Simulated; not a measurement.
# ZrO2: response to strain, part 2 of 2

ZrO2 is deformed so: equal xy, yz and zx engineering shear strains of +3 %. What stress and forces result, by LAPW, PAW and all-electron datasets made for the crystal?

DFT PBE; a database cell (COD). «Crystal datasets» are all-electron PAW datasets made for this crystal. The steps go on from the part before.

## Step 5: All-electron PAW on datasets made for the crystal

input.yaml reads:

```yaml
crystal:
  lattice:
    - [3.5961, 0.0539415, 0.0539415]
    - [0.0539415, 3.5961, 0.0539415]
    - [0.077655, 0.077655, 5.177]
  atoms:
    - { symbol: Zr, position: [0.0, 0.0, 0.0] }
    - { symbol: Zr, position: [0.5, 0.5, 0.5] }
    - { symbol: O, position: [0.0, 0.5, 0.203] }
    - { symbol: O, position: [0.0, 0.5, 0.703] }
    - { symbol: O, position: [0.5, 0.0, 0.297] }
    - { symbol: O, position: [0.5, 0.0, 0.797] }
kpoints:
  mp_grid: { grid: [6, 6, 4] }
scf:
  occupations: { method: fermi_dirac, width: 0.01 }
hamiltonian:
  xc: pbe
  pseudopotentials: { kind: all_electron, datasets: crystal }
output:
  forces: true
  stress: true
  eigenvalues: true
  efg: { contact_densities: true }
```

Run with:

```
$ dft run input.yaml --threads 2 --pin off --max-ram 6144MiB --backend cpu --events-out ev --progress --plain --runs-dir out
```

Output:

```text
hamiltonian.pseudopotentials.datasets: crystal makes datasets for this crystal and solves the spheres of its atoms anew in each pass: cutoff 400.0 eV, the density's 1600.0 eV; for an error of 0.50 meV an atom under PBE, 3.0 meV for the cell; an energy difference from a run of another recipe may be off by several times the error for the cell, under r2SCAN by more, where some 0.1 meV an atom stays at smaller errors; O in spheres of 0.979 Å, 6 of its electrons in bands; Zr in spheres of 1.074 Å, 12 of its electrons in bands
Zr: output.efg is read without spin–orbit coupling, which moves field gradients at and beside such atoms by some per cent and up to a factor of two; PAW files take it under magnetization.noncollinear and magnetization.spin_orbit
Engine: dft
Pseudopotentials: kind: all_electron
Pseudopotential: Zr, paw, valence charge 12, recommended cutoff 400 eV (normal), Koelling and Harmon's equation, gaussian nucleus
Pseudopotential: O, paw, valence charge 6, recommended cutoff 400 eV (normal), Koelling and Harmon's equation, gaussian nucleus
Functional definition: PBE
  parameter kappa = 0.804
  parameter beta = 0.06672455060314922
  exchange = pbe_x(kappa = kappa, mu = beta*pi^2/3)
  correlation = pbe_c(beta = beta)
Crystal: 6 atoms, lattice volume = 66.904 Å³
Basis set: ecut = 400 eV, 1207 PW (Γ), exchange–correlation on 48×48×72 points (8 copies of the dense FFT grid, shifted against one another)
Bands: 30, of which v1, the nominal top of the filled ones, is band 24 counted from 1 (23 counted from 0)
Symmetry: 4 space group operations
Space group: C2/c (ITA 15), of the structure as read, at distance tolerance 4.1e-5 Å
k-points: 47 of 144
Non-local potential: Zr, projectors of the file, l = 0: 2, l = 1: 2, l = 2: 1
Non-local potential: O, projectors of the file, l = 0: 1, l = 1: 2
PAW form: soft (Blöchl's): semilocal exchange-correlation on the pseudo side does not see the compensation charge
PAW one-centre angular grid: Zr, 590 points (default); XC on its mesh's 1809 points in the sphere
PAW one-centre angular grid: O, 110 points (default); XC on its mesh's 1937 points in the sphere
Initial density: superposition of atomic densities (neutral atoms: chi_scale 0, normalization atom)
Initial wavefunctions: pseudopotential atomic-orbital guess
Functional: x = pbe(κ = 0.804, μ = 0.2195149727645171), c = pbe(β = 0.06672455060314922)
iter 1 solved again at ethr=6.48e-2 eV; its pass at ethr=1.00e-1 eV (dr2=3.11e1 eV) is discarded
SCF iter   1: F=—  HF=-204066.156864 eV  |F-HF|=—  |Δ(HF+E_count)|=         —  Δρ=2.13e-1  dr2=3.09e1  ethr=6.48e-2  ⟨swp⟩=2.0  Hψ=6762  notcnv=0
preconditioner: auto → Resta (q_TF=auto, 2.581 Å⁻¹)  ε∞=3.6  [insulator: Δε(μ)=7.397 eV  Ē_g=18.531 eV  σ=0.010 eV  W_gap=1.00  n_scr=20 (ndim 8)  ℏωp=30.1 eV  f_vac=0.000  D(μ)=0.00/eV (n_scr^D=0)  ε∞_Penn≈3.6]
iter 2 solved again at ethr=1.95e-3 eV; its pass at ethr=6.43e-2 eV (dr2=9.34e-1 eV) is discarded
SCF iter   2: F=—  HF=-204058.334219 eV  |F-HF|=—  |Δ(HF+E_count)|=    7.82e0  Δρ=5.99e-2  dr2=9.32e-1  ethr=1.95e-3  ⟨swp⟩=3.2  Hψ=7019  notcnv=0  defer=10
SCF iter   3: F=—  HF=-204058.089981 eV  |F-HF|=—  |Δ(HF+E_count)|=   2.44e-1  Δρ=2.92e-2  dr2=3.42e-1  ethr=1.94e-3  ⟨swp⟩=2.3  Hψ=2835  notcnv=0  defer=7
SCF iter   4: F=—  HF=-204058.066916 eV  |F-HF|=—  |Δ(HF+E_count)|=   2.31e-2  Δρ=4.40e-3  dr2=1.27e-2  ethr=7.12e-4  ⟨swp⟩=4.0  Hψ=3169  notcnv=0  defer=37
SCF iter   5: F=—  HF=-204058.076184 eV  |F-HF|=—  |Δ(HF+E_count)|=   9.27e-3  Δρ=1.64e-3  dr2=1.81e-3  ethr=2.65e-5  ⟨swp⟩=5.1  Hψ=4402  notcnv=0  defer=43
SCF iter   6: F=—  HF=-204058.076525 eV  |F-HF|=—  |Δ(HF+E_count)|=   3.40e-4  Δρ=4.52e-4  dr2=1.66e-4  ethr=3.77e-6  ⟨swp⟩=3.9  Hψ=3924  notcnv=0  defer=19
SCF iter   7: F=—  HF=-204058.076674 eV  |F-HF|=—  |Δ(HF+E_count)|=   1.49e-4  Δρ=9.29e-5  dr2=8.14e-6  ethr=3.46e-7  ⟨swp⟩=3.2  Hψ=3240  notcnv=0  defer=10
SCF iter   8: F=—  HF=-204058.076689 eV  |F-HF|=—  |Δ(HF+E_count)|=   1.48e-5  Δρ=4.63e-5  dr2=1.55e-6  ethr=1.70e-8  ⟨swp⟩=3.2  Hψ=3166  notcnv=0  defer=6
SCF iter   9: F=-204058.076689 eV  HF=-204058.076689 eV  |F-HF|=1.90e-8  |Δ(HF+E_count)|=   2.37e-7  Δρ=8.21e-6  dr2=4.12e-8  ethr=3.22e-9  ⟨swp⟩=3.9  Hψ=3234  notcnv=0  defer=1
SCF 1 converged in 9 iterations: F = -204058.076692 eV  dr2 = 4.12e-8
  Residual-converged pass: ⟨swp⟩=4.8  Hψ=4547  notcnv=0  max |occ|·‖R‖ = 6.5e-6 eV (tolerance 6.7e-6 eV)  dr2=4.64e-8  dr2_onsite=1.75e-8  max |Δocc| = 0.0e0
SCF converged after 9 iterations
Free energy (F): -204058.076692 eV
Harris-Foulkes:  -204058.076692 eV  (|F-HF|=1.90e-8)
Internal energy: -204058.076692 eV  (E = F + TS)
E sigma→0 (E₀):  -204058.076692 eV
Past the cutoff: the bands carry plane waves up to 1.75 times it, of which those up to 1.5 times it add -0.000118 eV an atom, each by itself; the spheres take 0.000126 eV an atom off the energy for waves past 1.75 times it
By the cutoff:   a pressure is off by up to 0.006 GPa (1.2 times the spheres' own share and the shells' term, over an atom's volume, and 0.004 GPa: a bound that held against runs at twice the plane waves)
Past the cutoffs: a stress includes 0.0015 GPa for waves and charges beyond them, in addition to the slope of what the spheres take
In the spheres:  the bands' charges fall short by 1.4e-6 e at most (sound up to 1e-3)
Fermi energy:    14.614425 eV
--- Per-component energies (eV) ---
  The terms above E_closure are by the made datasets' own strengths, without shells solved beside the bands.
--- Forces (eV/Å), atoms counted from 1 ---
  atom   1  Zr    -0.29136373     0.29136373     0.00000000
  atom   2  Zr     0.29136373    -0.29136373    -0.00000000
  atom   3  O      0.10056364    -0.27149117    -0.04788251
  atom   4  O     -0.27149117     0.10056364    -0.04788251
  atom   5  O     -0.10056364     0.27149117     0.04788251
  atom   6  O      0.27149117    -0.10056364     0.04788251
  max |Σ_I F_I| component: 5.55e-17 eV/Å
--- Stress (GPa, compression-positive) ---
        5.464918      -5.046454      -2.626956
       -5.046454       5.464918      -2.626956
       -2.626956      -2.626956       6.406360
  P = ⅓ Tr σ = 5.7787 GPa (57.787 kbar)
--- PAW observables at the nuclei: V_zz in 10²¹ V/m², potentials from the cell's mean, atoms counted from 1 ---
  atom   1  Zr V_zz =    +5.953794   η = 0.6085   by run symmetry: allowed
            electrostatic potential = -5926.429070 V   contact ρ = 490594.552908 e/Å³
  atom   2  Zr V_zz =    +5.953794   η = 0.6085   by run symmetry: allowed
            electrostatic potential = -5926.429070 V   contact ρ = 490594.552908 e/Å³
  atom   3  O  V_zz =    +1.099192   η = 0.5636   by run symmetry: allowed
            electrostatic potential = -628.777928 V   contact ρ = 2157.298406 e/Å³
  atom   4  O  V_zz =    +1.099192   η = 0.5636   by run symmetry: allowed
            electrostatic potential = -628.777928 V   contact ρ = 2157.298407 e/Å³
  atom   5  O  V_zz =    +1.099192   η = 0.5636   by run symmetry: allowed
            electrostatic potential = -628.777928 V   contact ρ = 2157.298406 e/Å³
  atom   6  O  V_zz =    +1.099192   η = 0.5636   by run symmetry: allowed
            electrostatic potential = -628.777928 V   contact ρ = 2157.298407 e/Å³
--- Band table (eV; the first three rows and the last of 47) ---
  k-point 0: bands = ["-34.8144", "-34.7576", "-13.4026", "-12.8592", "-12.8176", "-12.7137", "-12.6957", "-12.6762", "-5.0033", "-3.7640", "-3.0706", "-2.7621", "7.5890", "7.9243", "8.0398", "8.0831", "10.0518", "10.2256", "11.1395", "11.4653", "12.0575", "12.3979", "12.4851", "12.5896", "16.5934", "17.0885", "17.7320"]
  k-point 1: bands = ["-34.8061", "-34.7660", "-13.3132", "-12.8359", "-12.8280", "-12.7972", "-12.7199", "-12.6971", "-4.7355", "-3.6325", "-3.3845", "-2.9208", "8.0957", "8.2040", "8.2726", "8.4940", "9.4634", "9.6451", "11.1400", "11.6224", "11.6447", "11.8666", "12.4771", "12.6176", "16.7584", "17.2959", "17.7418"]
  k-point 2: bands = ["-34.7861", "-34.7861", "-13.0831", "-13.0831", "-12.7786", "-12.7786", "-12.7470", "-12.7470", "-4.0791", "-4.0791", "-3.2930", "-3.2930", "8.6569", "8.6569", "8.8724", "8.8724", "9.4590", "9.4590", "9.9318", "9.9318", "12.0494", "12.0494", "12.6085", "12.6085", "17.1810", "17.1810", "17.7572"]
  k-point 46: bands = ["-34.7524", "-34.7524", "-13.2023", "-13.2023", "-13.1955", "-13.1955", "-12.8583", "-12.8583", "-3.2827", "-3.2827", "-3.1644", "-3.1644", "8.3476", "8.3476", "8.6656", "8.6656", "10.7306", "10.7306", "10.7788", "10.7788", "11.2429", "11.2429", "12.5816", "12.5816", "17.7687", "17.7687", "18.1917"]
```

Run time: 8.2 s. Hardware: 2 threads of Intel Xeon 6975P-C (Granite Rapids), shared host; peak memory 0.75 GiB.

Result: pressure 5.78 GPa; gap on the k mesh 3.98 eV; largest force 0.412 eV/Å; Vzz Zr1 5.95 (η = 0.61), O3 1.10 (η = 0.56) (10²¹ V/m²).

## Step 6: Stress and forces compared

Stress (GPa, compression positive):

| method | xx | yy | zz | yz | xz | xy |
| --- | --- | --- | --- | --- | --- | --- |
| LAPW | 5.46 | 5.46 | 6.40 | -2.63 | -2.63 | -5.05 |
| PAW | 5.50 | 5.50 | 6.42 | -2.63 | -2.63 | -5.04 |
| crystal datasets | 5.46 | 5.46 | 6.41 | -2.63 | -2.63 | -5.05 |

Forces (eV/Å):

| atom | LAPW x | LAPW y | LAPW z | PAW x | PAW y | PAW z | crystal datasets x | crystal datasets y | crystal datasets z |
| --- | --- | --- | --- | --- | --- | --- | --- | --- | --- |
| Zr1 | -0.291 | 0.291 | 0.000 | -0.293 | 0.293 | 0.000 | -0.291 | 0.291 | 0.000 |
| Zr2 | 0.291 | -0.291 | 0.000 | 0.293 | -0.293 | 0.000 | 0.291 | -0.291 | 0.000 |
| O3 | 0.101 | -0.271 | -0.048 | 0.100 | -0.273 | -0.045 | 0.101 | -0.271 | -0.048 |
| O4 | -0.271 | 0.101 | -0.048 | -0.273 | 0.100 | -0.045 | -0.271 | 0.101 | -0.048 |
| O5 | -0.101 | 0.271 | 0.048 | -0.100 | 0.273 | 0.045 | -0.101 | 0.271 | 0.048 |
| O6 | 0.271 | -0.101 | 0.048 | 0.273 | -0.100 | 0.045 | 0.271 | -0.101 | 0.048 |

| method | pressure (GPa) | gap on the k mesh (eV) | largest force (eV/Å) | Vzz Zr1 (10²¹ V/m²) | Vzz O3 (10²¹ V/m²) | SCF cycles, all passes |
| --- | --- | --- | --- | --- | --- | --- |
| LAPW | 5.77 | 3.98 | 0.412 | – | – | 10 |
| PAW | 5.81 | 3.98 | 0.414 | 5.94 | 1.10 | 6 |
| crystal datasets | 5.78 | 3.98 | 0.412 | 5.95 | 1.10 | 9 |

## Step 7: What came out

What follows sums up all 2 parts.

| quantity | value |
| --- | --- |
| pressure | LAPW 5.77, PAW 5.81, crystal datasets 5.78 GPa |
| largest shear or deviatoric stress (LAPW) | 5.05 GPa |

**Reading.** The largest part of the stress beyond the pressure is 5.05 GPa in size, in the xy component; the atoms are carried along and not relaxed. No run of the undeformed cell stands beside it, so the pressure holds what the given cell had before the change. PAW: stress within 0.04 GPa of LAPW, forces within 3 meV/Å. Crystal datasets: stress within 0.01 GPa of LAPW, forces within 1 meV/Å.
